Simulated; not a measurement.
# NiAgO2: from the listed structure to its properties, part 3 of 4

This session takes NiAgO2 and sets out to relax cell and atoms and see whether it has a gap, which orbitals make up the states near it and how charge is shared.

DFT r2SCAN, scalar-relativistic, plane waves, PAW. Earlier steps stand in the parts before.

### 4 The relaxation

Input file input.yaml:

```yaml
crystal:
  lattice:
    - [2.9226210004, 0.0, 0.0]
    - [-1.4613105002, 2.531064032, 0.0]
    - [0.0, 0.0, 12.2300492732]
  atoms:
    - { symbol: Ni, position: [0.0, 0.0, 0.5], spin: 1.08 }
    - { symbol: Ni, position: [0.0, 0.0, 0.0], spin: 1.08 }
    - { symbol: Ag, position: [0.6666666667, 0.3333333333, 0.75] }
    - { symbol: Ag, position: [0.3333333333, 0.6666666667, 0.25] }
    - { symbol: O, position: [0.3333333333, 0.6666666667, 0.4200934985] }
    - { symbol: O, position: [0.6666666667, 0.3333333333, 0.9200934985] }
    - { symbol: O, position: [0.6666666667, 0.3333333333, 0.5799065015] }
    - { symbol: O, position: [0.3333333333, 0.6666666667, 0.0799065015] }
basis:
  ecutwfc: 500
kpoints:
  mp_grid: { grid: [12, 12, 4] }
hamiltonian:
  xc: r2scan
scf:
  occupations: { method: gaussian, width: 0.1 }
output:
  forces: true
  stress: true
  eigenvalues: true
  populations: true
  write_density: true
  write_potential: true
  elf: true
  volumetric_format: npy
magnetization:
  spin_polarized: true
relax:
  adjacent_minimum: "off"
  f_tol: 0.005
  max_steps: 80
  cell: { stress_tol: 0.05 }
```

The run is started by

```sh
> dft run input.yaml --threads 2 --pin off --max-ram 5120MiB --backend cpu --events-out ev --progress --plain --runs-dir out
```

Standard output:

```text
Warning: RAYON_NUM_THREADS=2 ignored (pool sized by the plan → 2); use --threads N
Engine: dft, x86_64-unknown-linux-gnu
Pseudopotentials: kind: paw
Pseudopotential: Ni, paw, valence charge 18, recommended cutoff 500 eV (meta_gga), Ni.paw
Pseudopotential: Ag, paw, valence charge 19, recommended cutoff 500 eV (meta_gga), Ag.paw
Pseudopotential: O, paw, valence charge 6, recommended cutoff 500 eV (meta_gga), O.paw
Functional definition: r2SCAN
  parameter k0 = 0.174
  parameter k1 = 0.065
  parameter a1 = 4.9479
  exchange = r2scan_x(k0 = k0, k1 = k1, a1 = a1)
  correlation = r2scan_c
Crystal: 8 atoms, lattice volume = 90.470 Å³
Basis set: ecut = 500 eV, 2313 PW (Γ), exchange–correlation on 96×96×360 points (64 copies of the dense FFT grid, shifted against one another)
Bands: 61, of which v1, the nominal top of the filled ones, is band 49 counted from 1 (48 counted from 0)
Symmetry: 24 space group operations
Space group: P63/mmc (ITA 194), of the structure as read, at distance tolerance 4.5e-5 Å
Magnetic group: BNS 194.263 (UNI 1493), of the structure as read, at distance tolerance 4.5e-5 Å
k-points: 57 of 576
Non-local potential: Ni, projectors of the file, l = 0: 3, l = 1: 2, l = 2: 3, l = 3: 1
Non-local potential: Ag, projectors of the file, l = 0: 3, l = 1: 2, l = 2: 2, l = 3: 1
Non-local potential: O, projectors of the file, l = 0: 2, l = 1: 2, l = 2: 1
PAW form: soft (Blöchl's): semilocal exchange-correlation on the pseudo side does not see the compensation charge
PAW frozen core: Ni, regenerated for the run's functional (the file was generated under x = pbe(κ = 0.804, μ = 0.2195149727645171), c = pbe(β = 0.06672455060314922))
PAW frozen core: Ag, regenerated for the run's functional (the file was generated under x = pbe(κ = 0.804, μ = 0.2195149727645171), c = pbe(β = 0.06672455060314922))
PAW frozen core: O, regenerated for the run's functional (the file was generated under x = pbe(κ = 0.804, μ = 0.2195149727645171), c = pbe(β = 0.06672455060314922))
PAW one-centre angular grid: Ni, 590 points (default); XC on 160 Gauss nodes
PAW one-centre angular grid: Ag, 590 points (default); XC on 160 Gauss nodes
PAW one-centre angular grid: O, 302 points (default); XC on 160 Gauss nodes
Initial density: superposition of atomic densities (chi_scale 0.1, normalization cell, long waves kept (reshape's long-wave potential 0.67 eV rms))
Starting moments: Σ|m| = 2.16 μB on 2 of 8 sites
Initial wavefunctions: pseudopotential atomic-orbital guess
Functional: x = r2scan, c = r2scan; τ floored in thin density (d = 2e-4 eV/Å³)
SCF iter   1: F=—  HF=-29166.779219 eV  |F-HF|=—  |Δ(HF+E_count)|=         —  Δρ=7.07e-2 (↑5.03e-2 ↓7.07e-2)  dr2=1.04e1  dr2_τ=3.51e-2  dr2_m=2.03e-1  M=1.859 μB ∫|m|=1.919 μB  β_m=1.00  ethr=3.10e-3  ⟨swp⟩=5.3  Hψ=22721  notcnv=0  defer=55
Mixer restart at iter 1: flushing history
preconditioner: auto → Kerker (q_TF=auto, 2.765 Å⁻¹)  [metal: Δε(μ)=0.002 eV  Ē_g=12.739 eV  σ=0.100 eV  W_gap=0.01  n_scr=40 (ndim 8)  ℏωp=31.7 eV  f_vac=0.000  D(μ)=4.14/eV (n_scr^D=40)]
spin=Collinear: Kerker preconditioning applied to the charge; magnetization (m = ρ↑ − ρ↓) channel mixes plain (no charge-response kernel on spin).
SCF iter   2: F=—  HF=-29167.738226 eV  |F-HF|=—  |Δ(HF+E_count)|=   9.59e-1  Δρ=3.43e-2 (↑3.17e-2 ↓3.43e-2)  dr2=3.17e0  dr2_τ=3.25e-2  dr2_m=4.09e-2  M=1.998 μB ∫|m|=2.125 μB  β_m=1.00  ethr=3.10e-3  ⟨swp⟩=2.6  Hψ=12593  notcnv=0  defer=698  κ⁻¹=1.0e0(r=1)
SCF iter   3: F=—  HF=-29168.397201 eV  |F-HF|=—  |Δ(HF+E_count)|=   6.59e-1  Δρ=1.86e-2 (↑1.86e-2 ↓1.82e-2)  dr2=1.17e0  dr2_τ=9.45e-3  dr2_m=1.85e-3  M=2.000 μB ∫|m|=2.195 μB  β_m=1.00  ethr=3.10e-3  ⟨swp⟩=2.0  Hψ=8114  notcnv=0  defer=680  κ⁻¹=8.6e-2(r=2)
SCF iter   4: F=—  HF=-29168.841383 eV  |F-HF|=—  |Δ(HF+E_count)|=   4.44e-1  Δρ=9.19e-3 (↑9.19e-3 ↓8.94e-3)  dr2=4.18e-1  dr2_τ=2.40e-3  dr2_m=5.81e-4  M=2.000 μB ∫|m|=2.250 μB  β_m=1.00  ethr=1.19e-3  ⟨swp⟩=2.2  Hψ=8271  notcnv=0  defer=678  κ⁻¹=1.5e-2(r=3)
SCF iter   5: F=—  HF=-29168.815192 eV  |F-HF|=—  |Δ(HF+E_count)|=   2.62e-2  Δρ=6.02e-3 (↑6.02e-3 ↓5.66e-3)  dr2=1.08e-1  dr2_τ=1.34e-3  dr2_m=1.11e-3  M=2.000 μB ∫|m|=2.316 μB  β_m=1.00  ethr=4.26e-4  ⟨swp⟩=2.2  Hψ=13264  notcnv=0  defer=650  κ⁻¹=4.2e-3(r=4)
SCF iter   6: F=—  HF=-29168.788567 eV  |F-HF|=—  |Δ(HF+E_count)|=         —  Δρ=5.94e-3 (↑5.89e-3 ↓5.94e-3)  dr2=5.10e-2  dr2_τ=1.08e-3  dr2_m=1.18e-3  M=2.000 μB ∫|m|=2.388 μB  β_m=1.00  ethr=1.10e-4  ⟨swp⟩=2.9  Hψ=12535  notcnv=0  defer=646  κ⁻¹=4.2e-3(r=4)
SCF iter   7: F=—  HF=-29168.809588 eV  |F-HF|=—  |Δ(HF+E_count)|=   2.10e-2  Δρ=4.79e-3 (↑4.79e-3 ↓4.75e-3)  dr2=3.54e-2  dr2_τ=7.17e-4  dr2_m=7.77e-5  M=2.000 μB ∫|m|=2.396 μB  β_m=1.00  ethr=5.20e-5  ⟨swp⟩=1.0  Hψ=7074  notcnv=0  defer=646  κ⁻¹=3.4e-4(r=5)
SCF iter   8: F=—  HF=-29168.845170 eV  |F-HF|=—  |Δ(HF+E_count)|=   3.56e-2  Δρ=1.56e-3 (↑1.08e-3 ↓1.56e-3)  dr2=2.79e-3  dr2_τ=3.96e-5  dr2_m=4.22e-4  M=2.000 μB ∫|m|=2.400 μB  β_m=1.00  ethr=3.62e-5  ⟨swp⟩=2.4  Hψ=12874  notcnv=0  defer=646  κ⁻¹=4.1e-5(r=6)
SCF iter   9: F=—  HF=-29168.844997 eV  |F-HF|=—  |Δ(HF+E_count)|=   1.73e-4  Δρ=8.46e-4 (↑8.46e-4 ↓8.28e-4)  dr2=1.03e-3  dr2_τ=1.43e-5  dr2_m=5.80e-6  M=2.000 μB ∫|m|=2.390 μB  β_m=1.00  ethr=2.85e-6  ⟨swp⟩=2.1  Hψ=11057  notcnv=0  defer=631  κ⁻¹=8.7e-6(r=7)
SCF iter  10: F=—  HF=-29168.847380 eV  |F-HF|=—  |Δ(HF+E_count)|=   2.38e-3  Δρ=5.23e-4 (↑2.21e-4 ↓5.23e-4)  dr2=3.06e-4  dr2_τ=2.59e-6  dr2_m=3.24e-5  M=2.000 μB ∫|m|=2.378 μB  β_m=1.00  ethr=1.06e-6  ⟨swp⟩=2.0  Hψ=12603  notcnv=0  defer=631  κ⁻¹=2.5e-6(r=8)
SCF iter  11: F=—  HF=-29168.847408 eV  |F-HF|=—  |Δ(HF+E_count)|=   2.80e-5  Δρ=2.11e-4 (↑1.48e-4 ↓2.11e-4)  dr2=7.46e-5  dr2_τ=5.88e-7  dr2_m=2.53e-6  M=2.000 μB ∫|m|=2.375 μB  β_m=1.00  ethr=3.12e-7  ⟨swp⟩=1.6  Hψ=7777  notcnv=0  defer=631  κ⁻¹=1.1e-5(r=8)
SCF iter  12: F=—  HF=-29168.847415 eV  |F-HF|=—  |Δ(HF+E_count)|=   6.66e-6  Δρ=9.46e-5 (↑9.46e-5 ↓7.98e-5)  dr2=1.02e-5  dr2_τ=2.37e-7  dr2_m=6.00e-7  M=2.000 μB ∫|m|=2.373 μB  β_m=1.00  ethr=7.61e-8  ⟨swp⟩=2.0  Hψ=9427  notcnv=0  defer=631  κ⁻¹=8.2e-6(r=8)
SCF iter  13: F=—  HF=-29168.847426 eV  |F-HF|=—  |Δ(HF+E_count)|=   1.15e-5  Δρ=6.12e-5 (↑5.19e-5 ↓6.12e-5)  dr2=4.39e-6  dr2_τ=8.33e-8  dr2_m=7.83e-8  M=2.000 μB ∫|m|=2.372 μB  β_m=1.00  ethr=1.04e-8  ⟨swp⟩=2.0  Hψ=11631  notcnv=0  defer=631  κ⁻¹=6.3e-6(r=8)
SCF iter  14: F=—  HF=-29168.847435 eV  |F-HF|=—  |Δ(HF+E_count)|=   8.80e-6  Δρ=4.04e-5 (↑3.68e-5 ↓4.04e-5)  dr2=2.51e-6  dr2_τ=2.22e-8  dr2_m=4.62e-8  M=2.000 μB ∫|m|=2.372 μB  β_m=1.00  ethr=4.48e-9  ⟨swp⟩=2.0  Hψ=11816  notcnv=0  defer=631  κ⁻¹=2.5e-6(r=8)
SCF iter  15: F=—  HF=-29168.847436 eV  |F-HF|=—  |Δ(HF+E_count)|=   7.55e-7  Δρ=1.85e-5 (↑1.85e-5 ↓1.63e-5)  dr2=6.74e-7  dr2_τ=8.11e-9  dr2_m=2.93e-9  M=2.000 μB ∫|m|=2.372 μB  β_m=1.00  ethr=2.56e-9  ⟨swp⟩=2.0  Hψ=10792  notcnv=0  defer=631  κ⁻¹=1.7e-6(r=8)
SCF iter  16: F=—  HF=-29168.847436 eV  |F-HF|=—  |Δ(HF+E_count)|=   2.61e-7  Δρ=1.13e-5 (↑8.85e-6 ↓1.13e-5)  dr2=2.15e-7  dr2_τ=2.41e-9  dr2_m=2.40e-9  M=2.000 μB ∫|m|=2.372 μB  β_m=1.00  ethr=6.88e-10  ⟨swp⟩=2.0  Hψ=11584  notcnv=0  defer=631  κ⁻¹=1.9e-5(r=8)
SCF iter  17: F=-29168.847436 eV  HF=-29168.847436 eV  |F-HF|=7.59e-8  |Δ(HF+E_count)|=   9.21e-8  Δρ=4.79e-6 (↑4.33e-6 ↓4.79e-6)  dr2=2.96e-8  dr2_τ=4.08e-10  dr2_m=1.25e-10  M=2.000 μB ∫|m|=2.372 μB  ethr=1.02e-10  ⟨swp⟩=12.5  Hψ=51779  notcnv=0
SCF 1 converged in 17 iterations: F = -29168.847436 eV  dr2 = 2.96e-8
relax step   1: F+E_penalty+E_count = -29168.84743611 eV  Δ(F+E_penalty+E_count) = +0.000e0 eV  max|allowed force component| = 3.663e-2 eV/Å  Δτ_max = 0.0000 Å  P = -0.014 GPa  Ω = 90.470 Å³  (17 SCF iters, dr2 threshold 1.00e-7 eV, accepted)
[... 14 lines left out ...]
relax step   2: F+E_penalty+E_count = -29168.84753368 eV  Δ(F+E_penalty+E_count) = -9.757e-5 eV  max|allowed force component| = 1.487e-2 eV/Å  Δτ_max = 0.0014 Å  P = -0.043 GPa  Ω = 90.521 Å³  energy of the carried Pulay correction = -5.014e-5 eV  (7 SCF iters, dr2 threshold 8.39e-8 eV, accepted)
[... 14 lines left out ...]
relax step   3: F+E_penalty+E_count = -29168.84756569 eV  Δ(F+E_penalty+E_count) = -3.201e-5 eV  max|allowed force component| = 1.986e-3 eV/Å  Δτ_max = 0.0007 Å  P = -0.005 GPa  Ω = 90.511 Å³  energy of the carried Pulay correction = -4.086e-5 eV  (10 SCF iters, dr2 threshold 1.38e-8 eV, accepted)
[... 15 lines left out ...]
relax step   4: F+E_penalty+E_count = -29168.84760276 eV  Δ(F+E_penalty+E_count) = -3.706e-5 eV  max|allowed force component| = 1.997e-3 eV/Å  Δτ_max = 0.0000 Å  P = -0.005 GPa  Ω = 90.511 Å³  stress off target by 1.65e-2 GPa  SCF on the basis re-selected at this cell (its energy is not comparable with the rows above)  (12 SCF iters)
basis re-selected at this cell: Δ(F+E_penalty+E_count) = -3.706e-5 eV, ΔP = -0.000 GPa vs the last step (what re-selecting the basis moved, of the pressure what is left beyond the Pulay correction that the steps carried, after the strain that the cell walked since its last selection, with what the two solves' SCF thresholds leave and, on support functions, any second-order correction that the steps lacked; it is no measure of the basis error at this ecutwfc). This SCF's stress stands 1.65e-2 GPa from its target on what of the cell is left free (relax.cell.stress_tol is 5.00e-2 GPa) and its largest allowed force component is 2.00e-3 eV/Å (relax.f_tol is 5.00e-3 eV/Å): within both
an SCF from antiferromagnetic starting moments (-1.08, 1.08, 0.00, 0.00, 0.00, 0.00, 0.00, 0.00 Bohr magnetons, atom by atom) was not made, so that it is not known whether that order lies lower: the deck asks for what bars it, or types moments that do (magnetization.spin_polarized, in the input reference, names some of the keys), or the run goes by scf.lower_state_search: light, the default, which as a rule tries one only behind a close that has lost an order of both signs, or on which an open d or half-filled 4f shell of a PAW file has lost a moment that was set nearer to Hund's than to what is left; or, under a Hubbard U, one that names an f shell that the input leaves bare beside given moments, or a larger moment for a shell of low spin that is given one. standard, with a start from the atoms, tries one behind each close (in a relaxation, ahead of its steps or at their end). To set out from that order, type those moments (crystal.atoms[].spin; where shells were raised to Hund's moment, beside crystal.symmetry.detect: false) under scf.lower_state_search: light. The bands of the close that named these starting moments, or of the one ahead of a search that led to it (under cold or Methfessel-Paxton smearing those of the Gaussian ahead of it) read a cost of +11.05 meV for the turn to them, carried on from a small turn (+11.05 by the pairs of d shells alone)
SCF converged after 12 iterations
Stability not checked: this state was not tested for a lower state beside it, because the mixer in use, unlike msr1, does not test its closes by its own steps (another_mixer; see scf.mixing.algorithm and scf.lower_state_search)
Magnetization: 2.0000 μB (50.0000 up, 48.0000 down)
Absolute magnetization: 2.3687 μB (∫|ρ↑−ρ↓|, with the PAW one-centre terms)
Spin contamination: 0.2054 ħ² per cell (⟨S²⟩ above its minimum at these occupations)
Per-site moments (μB) at R_I (Å): [(0.9825755460572376, 0.8041055040358963), (0.9825755460572374, 0.804105504035896), (-0.03141782791753886, 0.8585529414369046), (-0.0314178279175389, 0.8585529414369046), (-0.0051977271759848, 0.8041055040358963), (-0.005197727175984643, 0.804105504035896), (-0.005197727175984747, 0.8041055040358963), (-0.0051977271759847295, 0.8041055040358965)]
Free energy (F): -29168.847603 eV
Harris-Foulkes:  -29168.847603 eV  (|F-HF|=2.55e-11)
Internal energy: -29168.832696 eV  (E = F + TS)
E sigma→0 (E₀):  -29168.840150 eV
Entropy (-TS):   -0.014906 eV (-1.863 meV/atom)
Fermi energy:    12.697117 eV
--- Per-component energies (eV) ---
  E_band       = -1434.963683
  E_kinetic    = 2306.436415
  E_local      = -14579.198529  (includes V_loc(G=0)·N_el)
  E_nonlocal   = 1631.412552
  E_hartree    = 6199.947733
  E_xc         = -803.456042
  E_vxc        = -1173.627363  (∫ρ·V_xc dr)
  E_paw        = -11762.183713  (= ΣΔE_a)
  E_vpaw       = -2100.252906  (= ΣTr[D̂ρ^β])
  E_aug_tail   = 0.005149  (compensation charges beyond the density's cutoff)
  E_vtau       = 80.365782  (kinetic-family band-sum trace: ∫τ·v_τ [+ j·A + Jᵃ·Aᵃ] dr)
  E_ewald      = -12160.049740
  E_core_change = -1.746522  (= ΣΔE_core)
  E_smearing   = -0.014906  (= −TS)
  E_closure    = 0.000000  (closes the sum)
  Σ components = -29168.847603   (vs F -29168.847603, Δ=0.00e0)
--- Forces (eV/Å), atoms counted from 1 ---
  atom   1  Ni     0.00000000     0.00000000     0.00000000
  atom   2  Ni    -0.00000000     0.00000000     0.00000000
  atom   3  Ag    -0.00000000    -0.00000000     0.00000000
  atom   4  Ag     0.00000000     0.00000000    -0.00000000
  atom   5  O      0.00000000     0.00000000     0.00199683
  atom   6  O     -0.00000000    -0.00000000     0.00199683
  atom   7  O     -0.00000000    -0.00000000    -0.00199683
  atom   8  O     -0.00000000     0.00000000    -0.00199683
  max |Σ_I F_I| component: 1.50e-17 eV/Å
--- Stress (GPa, compression-positive) ---
       -0.015708      -0.000000       0.000000
       -0.000000      -0.015708       0.000000
        0.000000       0.000000       0.016471
  P = ⅓ Tr σ = -0.0050 GPa (-0.050 kbar)
--- Band table (eV; the first three rows and the last of 114) ---
  k-point 0 ↑: bands = ["-96.0641", "-96.0641", "-81.5408", "-81.5408", "-54.9725", "-54.9725", "-54.9725", "-54.9725", "-54.8333", "-54.8333", "-44.1691", "-44.1691", "-44.1004", "-44.1004", "-44.1004", "-44.1004", "-8.3845", "-8.2768", "-6.8783", "-6.7100", "4.6759", "5.7931", "6.4755", "6.4755", "6.5648", "6.5648", "6.7400", "6.8700", "7.3459", "8.2052", "8.2052", "8.2069", "8.2069", "8.7018", "8.7018", "9.1719", "9.1719", "9.2276", "9.7802", "9.7802", "9.7815", "9.7815", "10.3601", "10.3601", "10.4082", "10.9293", "10.9402", "10.9402", "13.1982", "13.1982", "13.4006", "13.4006", "14.2901", "15.5722", "17.7633", "19.2384", "21.4149", "22.0941", "24.4943", "24.7599", "29.9609"]
[... 3 lines left out ...]
--- Relaxed structure (3 steps of the walk, 3 accepted, 1 SCFs on fresh bases) ---
  F+E_penalty+E_count = -29168.84760276 eV   max|allowed force component| = 1.997e-3 eV/Å   (the final SCF, on the basis selected at the relaxed cell)
  cell:  # Å, volume = 90.5113 Å³
    - [2.9239966242806914, 0.0, -1.044873689716767e-34]
    - [-1.4619983121403457, 2.532255357207022, -5.5160974068854165e-22]
    - [-3.935156504020492e-34, -2.66536690614425e-21, 12.224148769343525]
  atoms:
    - { symbol: Ni, position: [-2.350988701644575e-35, 4.796016951354933e-36, 0.49999999999999994] }
    - { symbol: Ni, position: [-2.3342267236432193e-35, -3.096179672436049e-36, -1.1081334877175664e-21] }
    - { symbol: Ag, position: [0.6666666666666665, 0.33333333333333326, 0.7499999999999999] }
    - { symbol: Ag, position: [0.33333333333333326, 0.6666666666666665, 0.24999999999999997] }
    - { symbol: O, position: [0.33333333333333326, 0.6666666666666665, 0.4202646542808101] }
    - { symbol: O, position: [0.6666666666666665, 0.33333333333333326, 0.9202646542808102] }
    - { symbol: O, position: [0.6666666666666665, 0.33333333333333326, 0.5797353457191898] }
    - { symbol: O, position: [0.33333333333333326, 0.6666666666666665, 0.07973534571918987] }
--- Löwdin populations: 8 sites ---
  site symbol       q [e]    m [muB]
     0     Ni     16.7226     0.9646
     1     Ni     16.7226     0.9646
     2     Ag     18.4212    -0.0129
     3     Ag     18.4212    -0.0129
     4      O      6.8400     0.0172
     5      O      6.8400     0.0172
     6      O      6.8400     0.0172
     7      O      6.8400     0.0172
  spilling = 0.003595 (of n_electrons = 98.000000)
```

Wall time 6.2 min (2 threads of Intel Xeon at 2.50GHz (Skylake/Cascade Lake), shared host); peak memory 1 GiB.

Step by step:

```
step  energy from step 1 (eV/cell)  largest force component (eV/Å)  pressure (GPa)  volume (Å³)
   1                        0.0000                          0.0366           -0.01        90.47
   2                       -0.0001                          0.0149           -0.04        90.52
   3                       -0.0001                          0.0020            0.00        90.51
   4                       -0.0002                          0.0020            0.00        90.51
```

Step 1 is the start. Step 4 repeats the geometry before it on a plane-wave basis chosen anew for that cell, so its energy need not be comparable with the rows above.

|  | before | after | change |
| --- | --- | --- | --- |
| a (Å) | 2.923 | 2.924 | 0.0 % |
| b (Å) | 2.923 | 2.924 | 0.0 % |
| c (Å) | 12.230 | 12.224 | 0.0 % |
| volume (Å³/atom) | 11.31 | 11.31 | 0.0 % |
| shortest distance (Å) | 1.950 | 1.949 | 0.0 % |
| space group (0.01 Å) | P6_3/mmc | P6_3/mmc | same |

Forces and stress were held to the start's 24 operations: a distortion of lower symmetry was not tested.

By site:

```csv
atom,moment in the atom's sphere (μB),Löwdin electrons
Ni1,0.98,16.72
Ni2,0.98,16.72
Ag3,-0.03,18.42
Ag4,-0.03,18.42
O5,-0.01,6.84
O6,-0.01,6.84
O7,-0.01,6.84
O8,-0.01,6.84
```

The Löwdin counts miss 0.35 of the 98 electrons, which the atomic orbitals do not span, so they are no charges.

Density in a lattice plane of the grid's cell (edges 2.92 and 12.22 Å, at 0.333 of the third edge), which holds Ag and O.

Ten even steps from '0' (0.04 e/Å³) to '9' (20.32 e/Å³):
```
000020
000131
000000
000121
000494
000121
000000
000131
000020
000000
000000
000000
000000
000000
000000
000000
000000
000000
000000
000000
```
Columns run along the first of these edges and rows up along the second, over one cell in 6 and 20 even steps from the bottom left corner. Atoms in the plane (fractional): Ag at (0.67, 0.75), O at (0.67, 0.92), O at (0.67, 0.58).

ELF in the same plane.

Ten even steps from '0' (0.02) to '9' (0.86):
```
212979
505969
101353
212454
313797
212454
101353
505969
212979
111141
242000
575000
111000
222101
343111
222101
111000
575000
242000
111141
```
Columns run along the first of these edges and rows up along the second, over one cell in 6 and 20 even steps from the bottom left corner. Atoms in the plane (fractional): Ag at (0.67, 0.75), O at (0.67, 0.92), O at (0.67, 0.58).

Both are smooth fields of the valence electrons: close to the nuclei they are not physical.

Spin density (up less down) in a lattice plane of the grid's cell (edges 2.92 and 12.22 Å, at 0.333 of the third edge), which holds Ag and O.

Ten even steps from ' ' (-0.04 e/Å³) to '@' (0.14 e/Å³):
```
::::::::@@::
::::::..  ..
::::::::::::
::::::::  ::
::::::..  ..
::::::::  ::
::::::::::::
::::::..  ..
::::::::@@::
::--::::::::
::::::::::::
::..::::::::
::::::::::::
::::::::::::
::..::::::::
::::::::::::
::::::::::::
::..::::::::
::::::::::::
::--::::::::
```
Columns run along the first of these edges and rows up along the second, over one cell in 6 and 20 even steps from the bottom left corner. Atoms in the plane (fractional): Ag at (0.67, 0.75), O at (0.67, 0.92), O at (0.67, 0.58).

Maxima of ELF outside the ion cores: 0.85 in the shell around O, 0.6 Å from O; 0.84 on the O–Ni line, 0.7 Å from O.

[end of part 3 of 4]
